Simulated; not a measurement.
# ZnC4: from a guess to a relaxed structure

Where does this trial cell of ZnC4 go when cell and atoms are let free?

Program: an electronic-structure code. Level of theory: DFT PBE, scalar-relativistic, plane waves, PAW. These are calculated values, not measurements.

### Step 1. The starting structure

Symmetry: I4/m, No. 87, tetragonal system. Conventional cell: a = 5.749 Å, b = 5.749 Å, c = 3.569 Å, α = 90.00°, β = 90.00°, γ = 90.00°. Around Zn (site symmetry 4/m) lie 12 C at 2.55 to 2.57 Å. Around C (site symmetry m) lie 9 C at 2.55 to 2.57 Å and 3 Zn at 2.55 to 2.57 Å.

Structure file:

```
CELL_PARAMETERS angstrom
-2.87451 2.87451 1.78438
2.87451 -2.87451 1.78438
2.87451 2.87451 -1.78438
ATOMIC_POSITIONS crystal
Zn 0.00000 0.00000 0.00000
C 0.19972 0.39996 0.59968
C 0.80028 0.60004 0.40032
C 0.39996 0.80028 0.20024
C 0.60004 0.19972 0.79976
```

Recipe of the guess: species swapped into a database cell of TmAu4 (I4/m, No. 87), with Zn on the Tm sites and C on the Au sites. Its size is a rough estimate.

### Step 2. Probe: one point on a coarse mesh

The input, input.yaml:

```yaml
crystal:
  lattice:
    - [-2.87451122, 2.87451122, 1.78438475]
    - [2.87451122, -2.87451122, 1.78438475]
    - [2.87451122, 2.87451122, -1.78438475]
  atoms:
    - { symbol: Zn, position: [0.0, 0.0, 0.0] }
    - { symbol: C, position: [0.19972314, 0.39996032, 0.59968346] }
    - { symbol: C, position: [0.80027686, 0.60003968, 0.40031654] }
    - { symbol: C, position: [0.39996032, 0.80027686, 0.20023718] }
    - { symbol: C, position: [0.60003968, 0.19972314, 0.79976282] }
basis:
  ecutwfc: 420
kpoints:
  mp_grid: { grid: [6, 6, 6] }
hamiltonian:
  xc: pbe
scf:
  occupations: { method: gaussian, width: 0.1 }
  lower_state_search: "off"
output:
  forces: true
  stress: true
  eigenvalues: true
```

On the command line:

```console
$ dft run input.yaml --threads 1 --pin off --max-ram 2560MiB --backend cpu --events-out ev --progress --plain --runs-dir out
```

Log, cut to the lines that bear on the results:

```text
Warning: RAYON_NUM_THREADS=1 ignored (pool sized by the plan → 1); use --threads N
[...]
Pseudopotentials: kind: paw
Pseudopotential: Zn, paw, valence charge 12, recommended cutoff 420 eV (normal), Zn.paw
Pseudopotential: C, paw, valence charge 4, recommended cutoff 420 eV (normal), C.paw
Functional definition: PBE
[...]
Crystal: 5 atoms, lattice volume = 58.976 Å³
Basis set: ecut = 420 eV, 1173 PW (Γ), exchange–correlation on 60×60×60 points (8 copies of the dense FFT grid, shifted against one another)
Bands: 19, of which v1, the nominal top of the filled ones, is band 14 counted from 1 (13 counted from 0)
Symmetry: 8 space group operations
Space group: I4/m (ITA 87), of the structure as read, at distance tolerance 3.9e-5 Å
[...]
Fermi energy:    6.278533 eV
[...]
--- Forces (eV/Å), atoms counted from 1 ---
  atom   1  Zn     0.00000000    -0.00000000     0.00000000
  atom   2  C      0.03439861    -0.28816440    -0.00000000
  atom   3  C     -0.03439861     0.28816440     0.00000000
  atom   4  C      0.28816440     0.03439861     0.00000000
  atom   5  C     -0.28816440    -0.03439861     0.00000000
[...]
--- Stress (GPa, compression-positive) ---
      -23.858092      -0.000000       0.000000
        0.000000     -23.858092       0.000000
        0.000000      -0.000000     -24.357271
  P = ⅓ Tr σ = -24.0245 GPa (-240.245 kbar)
--- Band table (eV; the first three rows and the last of 36) ---
  k-point 0: bands = ["-7.3042", "-1.9359", "-1.1719", "-1.1719", "-0.5302", "-0.3605", "-0.3605", "-0.3312", "0.5077", "2.5912", "4.4427", "4.8920", "4.8920", "5.6926", "5.8779", "5.8779", "7.7709", "7.8100", "8.5024"]
[...]
```

Wall time 3.5 s (1 thread of Intel Xeon at 2.70GHz, shared host); peak memory 0.36 GiB.

From the probe: pressure -24.0 GPa, largest force 0.29 eV/Å, gap on this mesh none (metal). A guess like this is first relaxed loosely on the coarse mesh.

### Step 3. Spin check on a coarse mesh

The input, input.yaml:

```yaml
crystal:
  lattice:
    - [-2.87451122, 2.87451122, 1.78438475]
    - [2.87451122, -2.87451122, 1.78438475]
    - [2.87451122, 2.87451122, -1.78438475]
  atoms:
    - { symbol: Zn, position: [0.0, 0.0, 0.0] }
    - { symbol: C, position: [0.19972314, 0.39996032, 0.59968346], spin: 1.0 }
    - { symbol: C, position: [0.80027686, 0.60003968, 0.40031654], spin: 1.0 }
    - { symbol: C, position: [0.39996032, 0.80027686, 0.20023718], spin: 1.0 }
    - { symbol: C, position: [0.60003968, 0.19972314, 0.79976282], spin: 1.0 }
basis:
  ecutwfc: 420
kpoints:
  mp_grid: { grid: [6, 6, 6] }
hamiltonian:
  xc: pbe
scf:
  occupations: { method: gaussian, width: 0.1 }
  lower_state_search: "off"
output:
  forces: true
  stress: true
  eigenvalues: true
  populations: true
magnetization:
  spin_polarized: true
```

On the command line:

```console
$ dft run input.yaml --threads 1 --pin off --max-ram 2560MiB --backend cpu --events-out ev --progress --plain --runs-dir out
```

Log, cut to the lines that bear on the results:

```text
[...]
SCF converged after 17 iterations
Magnetization: 0.0000 μB (14.0000 up, 14.0000 down)
Absolute magnetization: 0.0000 μB (∫|ρ↑−ρ↓|, with the PAW one-centre terms)
Spin contamination: 0.0000 ħ² per cell (⟨S²⟩ above its minimum at these occupations)
[...]
--- Löwdin populations: 5 sites ---
  site symbol       q [e]    m [muB]
     0     Zn     10.5758     0.0000
     1      C      4.3187     0.0000
     2      C      4.3187     0.0000
     3      C      4.3187     0.0000
     4      C      4.3187     0.0000
  spilling = 0.005330 (of n_electrons = 28.000000)
```

Run time: 15 s. Hardware: 1 thread of Intel Xeon at 2.70GHz, shared host; peak memory 0.4 GiB.

By site:

```tsv
atom	Löwdin electrons
Zn1	10.58
C2	4.32
C3	4.32
C4	4.32
C5	4.32
```

The same cell is solved with trial moments on C. The largest site moment that stays is 0.00 μB and the cell's total 0.00 μB. The workflow keeps spin only above 0.25 μB on a site, so the next run goes without spin.

[end of part 1 of 3]
